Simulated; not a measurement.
# Co2Ge: a trial structure relaxed, part 2 of 3

Where does Co2Ge go from the start given, structure listed in a database for this formula (Pnma, No. 62)?

DFT PBE, scalar-relativistic, plane waves, PAW. Earlier steps stand in the parts before.

**3. Rough relaxation on the coarse mesh**

File input.yaml:

```yaml
crystal:
  lattice:
    - [4.98848386, 0.0, 0.0]
    - [0.0, 3.816331, 0.0]
    - [0.0, 0.0, 7.14423424]
  atoms:
    - { symbol: Co, position: [0.32575797, 0.25, 0.93750488], spin: 0.52 }
    - { symbol: Co, position: [0.82575797, 0.25, 0.56249512], spin: 0.52 }
    - { symbol: Co, position: [0.67424203, 0.75, 0.06249512], spin: 0.52 }
    - { symbol: Co, position: [0.17424203, 0.75, 0.43750488], spin: 0.52 }
    - { symbol: Co, position: [0.96246901, 0.25, 0.22356088], spin: 0.81 }
    - { symbol: Co, position: [0.46246901, 0.25, 0.27643912], spin: 0.81 }
    - { symbol: Co, position: [0.03753099, 0.75, 0.77643912], spin: 0.81 }
    - { symbol: Co, position: [0.53753099, 0.75, 0.72356088], spin: 0.81 }
    - { symbol: Ge, position: [0.29634793, 0.25, 0.60504554] }
    - { symbol: Ge, position: [0.79634793, 0.25, 0.89495446] }
    - { symbol: Ge, position: [0.70365207, 0.75, 0.39495446] }
    - { symbol: Ge, position: [0.20365207, 0.75, 0.10504554] }
basis:
  ecutwfc: 420
kpoints:
  mp_grid: { grid: [4, 4, 4] }
hamiltonian:
  xc: pbe
scf:
  occupations: { method: gaussian, width: 0.1 }
  lower_state_search: "off"
output:
  forces: true
  stress: true
  eigenvalues: true
  populations: true
magnetization:
  spin_polarized: true
relax:
  adjacent_minimum: "off"
  f_tol: 0.04
  max_steps: 70
  cell: { stress_tol: 0.4 }
```

Run with:

```console
$ dft run input.yaml --threads 4 --pin off --max-ram 10240MiB --backend cpu --events-out ev --progress --plain --runs-dir out
```

The program printed:

```text
Warning: RAYON_NUM_THREADS=4 ignored (pool sized by the plan → 4); use --threads N
Engine: dft, x86_64-unknown-linux-gnu
Pseudopotentials: kind: paw
Pseudopotential: Co, paw, valence charge 17, recommended cutoff 420 eV (normal), Co.paw
Pseudopotential: Ge, paw, valence charge 14, recommended cutoff 420 eV (normal), Ge.paw
Functional definition: PBE
  parameter kappa = 0.804
  parameter beta = 0.06672455060314922
  exchange = pbe_x(kappa = kappa, mu = beta*pi^2/3)
  correlation = pbe_c(beta = beta)
Crystal: 12 atoms, lattice volume = 136.010 Å³
Basis set: ecut = 420 eV, 2667 PW (Γ), exchange–correlation on 72×54×96 points (8 copies of the dense FFT grid, shifted against one another)
Bands: 119, of which v1, the nominal top of the filled ones, is band 96 counted from 1 (95 counted from 0)
Symmetry: 8 space group operations
Space group: Pnma (ITA 62), of the structure as read, at distance tolerance 5.1e-5 Å
Magnetic group: BNS 62.441 (UNI 539), of the structure as read, at distance tolerance 5.1e-5 Å
k-points: 27 of 64
Non-local potential: Co, projectors of the file, l = 0: 3, l = 1: 2, l = 2: 3, l = 3: 1
Non-local potential: Ge, projectors of the file, l = 0: 2, l = 1: 2, l = 2: 3, l = 3: 1
PAW form: soft (Blöchl's): semilocal exchange-correlation on the pseudo side does not see the compensation charge
PAW one-centre angular grid: Co, 590 points (default); XC on 64 Gauss nodes
PAW one-centre angular grid: Ge, 590 points (default); XC on 64 Gauss nodes
Initial density: superposition of atomic densities (chi_scale 0.1, normalization cell)
Starting moments: Σ|m| = 5.32 μB on 8 of 12 sites
Initial wavefunctions: pseudopotential atomic-orbital guess
Functional: x = pbe(κ = 0.804, μ = 0.2195149727645171), c = pbe(β = 0.06672455060314922)
SCF iter   1: F=—  HF=-58192.684678 eV  |F-HF|=—  |Δ(HF+E_count)|=         —  Δρ=5.01e-2 (↑3.79e-2 ↓5.01e-2)  dr2=1.09e1  dr2_m=1.50e-1  M=3.847 μB ∫|m|=4.323 μB  β_m=0.30  ethr=3.10e-3  ⟨swp⟩=4.7  Hψ=18774  notcnv=0  defer=320
preconditioner: auto → Kerker (q_TF=auto, 2.890 Å⁻¹)  [metal: Δε(μ)=0.001 eV  Ē_g=13.738 eV  σ=0.100 eV  W_gap=0.01  n_scr=52 (ndim 8)  ℏωp=36.0 eV  f_vac=0.000  D(μ)=13.17/eV (n_scr^D=170)]
spin=Collinear: Kerker preconditioning applied to the charge; magnetization (m = ρ↑ − ρ↓) channel mixes plain (no charge-response kernel on spin).
SCF iter   2: F=—  HF=-58191.457415 eV  |F-HF|=—  |Δ(HF+E_count)|=    1.23e0  Δρ=3.46e-2 (↑2.57e-2 ↓3.46e-2)  dr2=3.94e0  dr2_m=1.07e-1  M=3.836 μB ∫|m|=4.358 μB  β_m=0.30  ethr=3.10e-3  ⟨swp⟩=2.0  Hψ=9132  notcnv=0  defer=764
SCF iter   3: F=—  HF=-58191.355907 eV  |F-HF|=—  |Δ(HF+E_count)|=   1.02e-1  Δρ=4.62e-2 (↑3.31e-2 ↓4.62e-2)  dr2=7.28e0  dr2_m=8.92e-2  M=3.999 μB ∫|m|=4.585 μB  β_m=0.30  ethr=2.05e-3  ⟨swp⟩=2.0  Hψ=7329  notcnv=0  defer=764
SCF iter   4: F=—  HF=-58190.936203 eV  |F-HF|=—  |Δ(HF+E_count)|=   4.20e-1  Δρ=1.80e-2 (↑1.28e-2 ↓1.80e-2)  dr2=1.21e0  dr2_m=2.76e-2  M=3.905 μB ∫|m|=4.522 μB  β_m=0.30  ethr=2.05e-3  ⟨swp⟩=2.0  Hψ=7448  notcnv=0  defer=761
SCF iter   5: F=—  HF=-58190.665987 eV  |F-HF|=—  |Δ(HF+E_count)|=   2.70e-1  Δρ=5.12e-3 (↑5.12e-3 ↓4.79e-3)  dr2=3.77e-2  dr2_m=1.53e-2  M=4.027 μB ∫|m|=4.676 μB  β_m=0.30  ethr=6.32e-4  ⟨swp⟩=2.1  Hψ=9031  notcnv=0  defer=753
SCF iter   6: F=—  HF=-58190.669027 eV  |F-HF|=—  |Δ(HF+E_count)|=   3.04e-3  Δρ=4.17e-3 (↑3.82e-3 ↓4.17e-3)  dr2=1.76e-2  dr2_m=1.31e-2  M=4.069 μB ∫|m|=4.746 μB  β_m=1.00  ethr=1.96e-5  ⟨swp⟩=2.0  Hψ=7253  notcnv=0  defer=751
SCF iter   7: F=—  HF=-58190.672023 eV  |F-HF|=—  |Δ(HF+E_count)|=   3.00e-3  Δρ=2.29e-3 (↑1.57e-3 ↓2.29e-3)  dr2=1.92e-3  dr2_m=3.89e-3  M=4.127 μB ∫|m|=4.875 μB  β_m=1.00  ethr=9.15e-6  ⟨swp⟩=2.0  Hψ=10989  notcnv=0  defer=751
SCF iter   8: F=—  HF=-58190.673333 eV  |F-HF|=—  |Δ(HF+E_count)|=   1.31e-3  Δρ=1.41e-3 (↑1.38e-3 ↓1.41e-3)  dr2=1.49e-3  dr2_m=1.86e-3  M=4.188 μB ∫|m|=4.957 μB  β_m=1.00  ethr=9.99e-7  ⟨swp⟩=2.0  Hψ=9626  notcnv=0  defer=751
SCF iter   9: F=—  HF=-58190.676753 eV  |F-HF|=—  |Δ(HF+E_count)|=   3.42e-3  Δρ=1.22e-3 (↑1.22e-3 ↓8.20e-4)  dr2=3.25e-4  dr2_m=1.22e-3  M=4.240 μB ∫|m|=5.021 μB  β_m=1.00  ethr=7.78e-7  ⟨swp⟩=2.0  Hψ=9286  notcnv=0  defer=751
SCF iter  10: F=—  HF=-58190.679538 eV  |F-HF|=—  |Δ(HF+E_count)|=   2.79e-3  Δρ=1.09e-3 (↑1.09e-3 ↓8.05e-4)  dr2=3.19e-4  dr2_m=1.05e-3  M=4.290 μB ∫|m|=5.081 μB  β_m=1.00  ethr=1.69e-7  ⟨swp⟩=2.0  Hψ=10075  notcnv=0  defer=751
SCF iter  11: F=—  HF=-58190.681628 eV  |F-HF|=—  |Δ(HF+E_count)|=   2.09e-3  Δρ=8.80e-4 (↑8.80e-4 ↓8.65e-4)  dr2=1.17e-4  dr2_m=9.09e-4  M=4.336 μB ∫|m|=5.137 μB  β_m=1.00  ethr=1.66e-7  ⟨swp⟩=2.0  Hψ=7601  notcnv=0  defer=751
SCF iter  12: F=—  HF=-58190.683215 eV  |F-HF|=—  |Δ(HF+E_count)|=   1.59e-3  Δρ=8.19e-4 (↑7.01e-4 ↓8.19e-4)  dr2=9.52e-5  dr2_m=6.85e-4  M=4.376 μB ∫|m|=5.185 μB  β_m=1.00  ethr=6.11e-8  ⟨swp⟩=2.0  Hψ=10548  notcnv=0  defer=751
SCF iter  13: F=—  HF=-58190.684608 eV  |F-HF|=—  |Δ(HF+E_count)|=   1.39e-3  Δρ=8.06e-4 (↑6.69e-4 ↓8.06e-4)  dr2=1.12e-4  dr2_m=6.44e-4  M=4.414 μB ∫|m|=5.232 μB  β_m=0.30  ethr=4.96e-8  ⟨swp⟩=2.0  Hψ=11206  notcnv=0  defer=751
Mixer restart at iter 13: flushing history
spin-set hold released at iteration 13 (site moments contracting): the magnetisation degrees of freedom join the quasi-Newton model from the next iteration; the mixer history was flushed
SCF iter  14: F=—  HF=-58190.686125 eV  |F-HF|=—  |Δ(HF+E_count)|=   1.52e-3  Δρ=1.09e-3 (↑1.02e-3 ↓1.09e-3)  dr2=1.61e-4  dr2_m=1.33e-3  M=4.443 μB ∫|m|=5.267 μB  β_m=0.65  ethr=4.96e-8  ⟨swp⟩=2.0  Hψ=10889  notcnv=0  defer=751
SCF iter  15: F=—  HF=-58190.688122 eV  |F-HF|=—  |Δ(HF+E_count)|=   2.00e-3  Δρ=1.93e-3 (↑1.59e-3 ↓1.93e-3)  dr2=4.34e-3  dr2_m=2.71e-3  M=4.500 μB ∫|m|=5.339 μB  β_m=0.37  ethr=4.96e-8  ⟨swp⟩=2.0  Hψ=10954  notcnv=0  defer=751
SCF iter  16: F=—  HF=-58190.688912 eV  |F-HF|=—  |Δ(HF+E_count)|=   7.90e-4  Δρ=1.40e-3 (↑1.36e-3 ↓1.40e-3)  dr2=1.14e-4  dr2_m=2.32e-3  M=4.552 μB ∫|m|=5.405 μB  β_m=0.48  ethr=4.96e-8  ⟨swp⟩=2.0  Hψ=10817  notcnv=0  defer=751
SCF iter  17: F=—  HF=-58190.689555 eV  |F-HF|=—  |Δ(HF+E_count)|=   6.43e-4  Δρ=4.93e-4 (↑4.93e-4 ↓2.57e-4)  dr2=7.43e-5  dr2_m=1.63e-4  M=4.622 μB ∫|m|=5.500 μB  β_m=0.66  ethr=4.96e-8  ⟨swp⟩=2.1  Hψ=11037  notcnv=0  defer=751
SCF iter  18: F=—  HF=-58190.690014 eV  |F-HF|=—  |Δ(HF+E_count)|=   4.59e-4  Δρ=3.61e-4 (↑3.61e-4 ↓1.50e-4)  dr2=1.80e-4  dr2_m=2.17e-5  M=4.709 μB ∫|m|=5.619 μB  β_m=0.49  ethr=3.87e-8  ⟨swp⟩=2.2  Hψ=10822  notcnv=0  defer=751
SCF iter  19: F=—  HF=-58190.689985 eV  |F-HF|=—  |Δ(HF+E_count)|=   2.87e-5  Δρ=1.03e-4 (↑1.03e-4 ↓9.02e-5)  dr2=2.95e-6  dr2_m=1.06e-5  M=4.706 μB ∫|m|=5.615 μB  β_m=0.74  ethr=3.87e-8  ⟨swp⟩=2.1  Hψ=8295  notcnv=0  defer=751
SCF iter  20: F=—  HF=-58190.689988 eV  |F-HF|=—  |Δ(HF+E_count)|=   2.14e-6  Δρ=4.65e-5 (↑4.31e-5 ↓4.65e-5)  dr2=9.53e-8  dr2_m=2.46e-6  M=4.695 μB ∫|m|=5.601 μB  β_m=0.87  ethr=1.54e-9  ⟨swp⟩=2.0  Hψ=10899  notcnv=0  defer=751
SCF iter  21: F=—  HF=-58190.689988 eV  |F-HF|=—  |Δ(HF+E_count)|=   9.29e-7  Δρ=2.02e-5 (↑7.21e-6 ↓2.02e-5)  dr2=5.50e-7  dr2_m=1.32e-7  M=4.698 μB ∫|m|=5.605 μB  β_m=0.89  ethr=4.96e-11  ⟨swp⟩=9.8  Hψ=28169  notcnv=0
SCF iter  22: F=—  HF=-58190.689988 eV  |F-HF|=—  |Δ(HF+E_count)|=   1.27e-8  Δρ=7.55e-6 (↑4.16e-6 ↓7.55e-6)  dr2=1.05e-7  dr2_m=1.66e-8  M=4.699 μB ∫|m|=5.606 μB  β_m=0.88  ethr=4.96e-11  ⟨swp⟩=2.0  Hψ=9209  notcnv=0
SCF iter  23: F=-58190.689988 eV  HF=-58190.689988 eV  |F-HF|=7.49e-10  |Δ(HF+E_count)|=   3.31e-9  Δρ=1.18e-6 (↑1.18e-6 ↓9.68e-7)  dr2=8.59e-10  dr2_m=1.11e-9  M=4.699 μB ∫|m|=5.606 μB  ethr=4.96e-11  ⟨swp⟩=3.0  Hψ=16372  notcnv=0
SCF 1 converged in 23 iterations: F = -58190.689988 eV  dr2 = 8.59e-10
relax step   1: F+E_penalty+E_count = -58190.68998848 eV  Δ(F+E_penalty+E_count) = +0.000e0 eV  max|allowed force component| = 1.503e-1 eV/Å  Δτ_max = 0.0000 Å  P = +5.006 GPa  Ω = 136.010 Å³  (23 SCF iters, dr2 threshold 1.00e-7 eV, accepted)
[... 20 lines left out ...]
relax step   2: F+E_penalty+E_count = -58190.73833383 eV  Δ(F+E_penalty+E_count) = -4.835e-2 eV  max|allowed force component| = 8.155e-2 eV/Å  Δτ_max = 0.0076 Å  P = +1.786 GPa  Ω = 138.097 Å³  energy of the carried Pulay correction = -1.600e-3 eV  (11 SCF iters, dr2 threshold 1.20e-6 eV, accepted)
[... 15 lines left out ...]
relax step   3: F+E_penalty+E_count = -58190.74709433 eV  Δ(F+E_penalty+E_count) = -8.760e-3 eV  max|allowed force component| = 2.067e-2 eV/Å  Δτ_max = 0.0073 Å  P = +0.020 GPa  Ω = 139.329 Å³  energy of the carried Pulay correction = -2.532e-3 eV  (9 SCF iters, dr2 threshold 1.20e-6 eV, accepted)
[... 15 lines left out ...]
relax step   4: F+E_penalty+E_count = -58190.74983217 eV  Δ(F+E_penalty+E_count) = -2.738e-3 eV  max|allowed force component| = 2.066e-2 eV/Å  Δτ_max = 0.0000 Å  P = +0.048 GPa  Ω = 139.329 Å³  stress off target by 1.01e-1 GPa  SCF on the basis re-selected at this cell (its energy is not comparable with the rows above)  (9 SCF iters)
basis re-selected at this cell: Δ(F+E_penalty+E_count) = -2.738e-3 eV, ΔP = +0.028 GPa vs the last step (what re-selecting the basis moved, of the pressure what is left beyond the Pulay correction that the steps carried, after the strain that the cell walked since its last selection, with what the two solves' SCF thresholds leave and, on support functions, any second-order correction that the steps lacked; it is no measure of the basis error at this ecutwfc). The dense FFT grid was sized anew with the basis: this SCF ran on 36×27×50 points, the steps before it on 36×27×48, so part of this shift can come from that change (see relax.cell in the input reference). This SCF's stress stands 1.01e-1 GPa from its target on what of the cell is left free (relax.cell.stress_tol is 4.00e-1 GPa) and its largest allowed force component is 2.07e-2 eV/Å (relax.f_tol is 4.00e-2 eV/Å): within both
SCF converged after 9 iterations
Magnetization: 4.8473 μB (98.4236 up, 93.5764 down)
Absolute magnetization: 5.8144 μB (∫|ρ↑−ρ↓|, with the PAW one-centre terms)
Spin contamination: 0.1064 ħ² per cell (⟨S²⟩ above its minimum at these occupations)
Per-site moments (μB) at R_I (Å): [(0.5314109204122254, 0.9698871440835671), (0.5314109204122246, 0.9698871440835671), (0.5314109204122258, 0.9698871440835674), (0.531410920412226, 0.9698871440835674), (0.7925415858391625, 0.9965317266213979), (0.792541585839162, 0.9965317266213974), (0.7925415858391635, 0.9965317266213973), (0.7925415858391635, 0.9965317266213977), (-0.029713824302950807, 0.9698871440835674), (-0.029713824302951063, 0.9698871440835674), (-0.02971382430294985, 0.9698871440835671), (-0.02971382430295005, 0.9698871440835671)]
Free energy (F): -58190.749832 eV
Harris-Foulkes:  -58190.749832 eV  (|F-HF|=1.40e-9)
Internal energy: -58190.707489 eV  (E = F + TS)
E sigma→0 (E₀):  -58190.728661 eV
Entropy (-TS):   -0.042343 eV (-3.529 meV/atom)
Fermi energy:    17.957321 eV
--- Per-component energies (eV) ---
  E_band       = -2085.893969
  E_kinetic    = 4095.181867
  E_local      = -30673.802768  (includes V_loc(G=0)·N_el)
  E_nonlocal   = 5347.282769
  E_hartree    = 13131.296545
  E_xc         = -1578.611911
  E_vxc        = -1906.593855  (∫ρ·V_xc dr)
  E_paw        = -20229.120466  (= ΣΔE_a)
  E_vpaw       = -5210.562787  (= ΣTr[D̂ρ^β])
  E_aug_tail   = 0.001933  (compensation charges beyond the density's cutoff)
  E_ewald      = -28282.935458
  E_smearing   = -0.042343  (= −TS)
  E_closure    = -0.000000  (closes the sum)
  Σ components = -58190.749832   (vs F -58190.749832, Δ=0.00e0)
--- Forces (eV/Å), atoms counted from 1 ---
  atom   1  Co    -0.00193403    -0.00000000    -0.01114544
  atom   2  Co    -0.00193403     0.00000000     0.01114544
  atom   3  Co     0.00193403     0.00000000     0.01114544
  atom   4  Co     0.00193403     0.00000000    -0.01114544
  atom   5  Co     0.00763709     0.00000000    -0.01887004
  atom   6  Co     0.00763709     0.00000000     0.01887004
  atom   7  Co    -0.00763709    -0.00000000     0.01887004
  atom   8  Co    -0.00763709    -0.00000000    -0.01887004
  atom   9  Ge     0.01207735    -0.00000000     0.02065549
  atom  10  Ge     0.01207735    -0.00000000    -0.02065549
  atom  11  Ge    -0.01207735     0.00000000    -0.02065549
  atom  12  Ge    -0.01207735     0.00000000     0.02065549
  max |Σ_I F_I| component: 4.34e-18 eV/Å
--- Stress (GPa, compression-positive) ---
        0.101426      -0.000000       0.000000
       -0.000000      -0.057930       0.000000
        0.000000       0.000000       0.100452
  P = ⅓ Tr σ = 0.0480 GPa (0.480 kbar)
--- Band table (eV; the first three rows and the last of 54) ---
  k-point 0 ↑: bands = ["-77.1841", "-77.1835", "-77.1702", "-77.1702", "-76.9710", "-76.9704", "-76.9660", "-76.9660", "-40.6703", "-40.6653", "-40.5625", "-40.5624", "-40.4912", "-40.4748", "-40.4484", "-40.4461", "-40.3876", "-40.3806", "-40.3602", "-40.3600", "-40.3482", "-40.3443", "-40.3427", "-40.3317", "-40.2625", "-40.2587", "-40.2541", "-40.2446", "-40.2375", "-40.2367", "-40.2320", "-40.2247", "-6.5291", "-6.5242", "-6.5240", "-6.5220", "-6.5117", "-6.5113", "-6.5112", "-6.5077", "-6.5022", "-6.4928", "-6.4833", "-6.4792", "-6.4738", "-6.4734", "-6.4660", "-6.4627", "-6.4625", "-6.4605", "-6.4588", "-6.4486", "5.3369", "7.5728", "7.9016", "9.4926", "11.9638", "12.1095", "13.2797", "13.3020", "13.6033", "14.0046", "14.0181", "14.1554", "14.3780", "14.4646", "14.6682", "14.6982", "14.8360", "15.0799", "15.1298", "15.2217", "15.3013", "15.3808", "15.6544", "15.6775", "16.1600", "16.1780", "16.2194", "16.2644", "16.3917", "16.4936", "16.6912", "16.7310", "16.7505", "16.7662", "16.7752", "16.9503", "16.9558", "17.0924", "17.1470", "17.2980", "17.2994", "17.3378", "17.4712", "17.5166", "17.5837", "17.5848", "17.9214", "18.3142", "18.8684", "19.5282", "20.0716", "21.0038", "21.1287", "21.4221", "21.4470", "21.7394", "22.9682", "22.9878", "22.9990", "23.6618", "24.6582", "24.9181", "25.5273", "26.1404", "27.0481", "27.2198", "27.4618"]
[... 3 lines left out ...]
--- Relaxed structure (3 steps of the walk, 3 accepted, 1 SCFs on fresh bases) ---
  F+E_penalty+E_count = -58190.74983217 eV   max|allowed force component| = 2.066e-2 eV/Å   (the final SCF, on the basis selected at the relaxed cell)
  cell:  # Å, volume = 139.3286 Å³
    - [5.04074679764777, 0.0, 0.0]
    - [0.0, 3.8310082586405803, 0.0]
    - [0.0, 0.0, 7.214931124312955]
  atoms:
    - { symbol: Co, position: [0.3256960725906215, 0.25000000000000006, 0.9372225717715693] }
    - { symbol: Co, position: [0.8256960725906215, 0.25000000000000006, 0.5627774282284308] }
    - { symbol: Co, position: [0.6743039274093787, 0.75, 0.06277742822843084] }
    - { symbol: Co, position: [0.17430392740937856, 0.75, 0.43722257177156915] }
    - { symbol: Co, position: [0.9630943679680669, 0.25000000000000006, 0.22151199977175473] }
    - { symbol: Co, position: [0.4630943679680671, 0.25000000000000006, 0.2784880002282453] }
    - { symbol: Co, position: [0.03690563203193298, 0.75, 0.7784880002282454] }
    - { symbol: Co, position: [0.5369056320319331, 0.75, 0.7215119997717548] }
    - { symbol: Ge, position: [0.29626018179331715, 0.25000000000000006, 0.6059104308412726] }
    - { symbol: Ge, position: [0.7962601817933174, 0.25000000000000006, 0.8940895691587275] }
    - { symbol: Ge, position: [0.7037398182066829, 0.75, 0.39408956915872745] }
    - { symbol: Ge, position: [0.20373981820668288, 0.75, 0.10591043084127263] }
--- Löwdin populations: 12 sites ---
  site symbol       q [e]    m [muB]
     0     Co     16.6114     0.5276
     1     Co     16.6114     0.5276
     2     Co     16.6114     0.5276
     3     Co     16.6114     0.5276
     4     Co     16.5777     0.7951
     5     Co     16.5777     0.7951
     6     Co     16.5777     0.7951
     7     Co     16.5777     0.7951
     8     Ge     14.4573    -0.0741
     9     Ge     14.4573    -0.0741
    10     Ge     14.4573    -0.0741
    11     Ge     14.4573    -0.0741
  spilling = 0.007366 (of n_electrons = 192.000000)
```

Wall time 1.8 min (4 threads of Intel Xeon Platinum 8488C (Sapphire Rapids), shared host); peak memory 1.2 GiB.

Relaxation path:

| step | E - E(step 1) (eV/cell) | largest force component (eV/Å) | pressure (GPa) | volume (Å³) |
| --- | --- | --- | --- | --- |
| 1 | 0.0000 | 0.1503 | 5.01 | 136.01 |
| 2 | -0.0483 | 0.0816 | 1.79 | 138.10 |
| 3 | -0.0571 | 0.0207 | 0.02 | 139.33 |
| 4 | -0.0598 | 0.0207 | 0.05 | 139.33 |

Step 1 is the start. Step 4 repeats the geometry before it on a plane-wave basis chosen anew for that cell, so its energy need not be comparable with the rows above.

|  | before | after | change |
| --- | --- | --- | --- |
| a (Å) | 4.988 | 5.041 | +1.0 % |
| b (Å) | 3.816 | 3.831 | +0.4 % |
| c (Å) | 7.144 | 7.215 | +1.0 % |
| volume (Å³/atom) | 11.33 | 11.61 | +2.4 % |
| shortest distance (Å) | 2.333 | 2.351 | +0.8 % |
| space group (0.01 Å) | Pnma | Pnma | same |

Forces and stress were held to the start's 8 operations: a distortion of lower symmetry was not tested.

Per atom:

```csv
atom,moment in the atom's sphere (μB),Löwdin electrons
Co1,0.53,16.61
Co2,0.53,16.61
Co3,0.53,16.61
Co4,0.53,16.61
Co5,0.79,16.58
Co6,0.79,16.58
Co7,0.79,16.58
Co8,0.79,16.58
Ge9,-0.03,14.46
Ge10,-0.03,14.46
Ge11,-0.03,14.46
Ge12,-0.03,14.46
```

The Löwdin counts miss 1.41 of the 192 electrons, which the atomic orbitals do not span, so they are no charges.

(Part 2 of 3 ends here.)
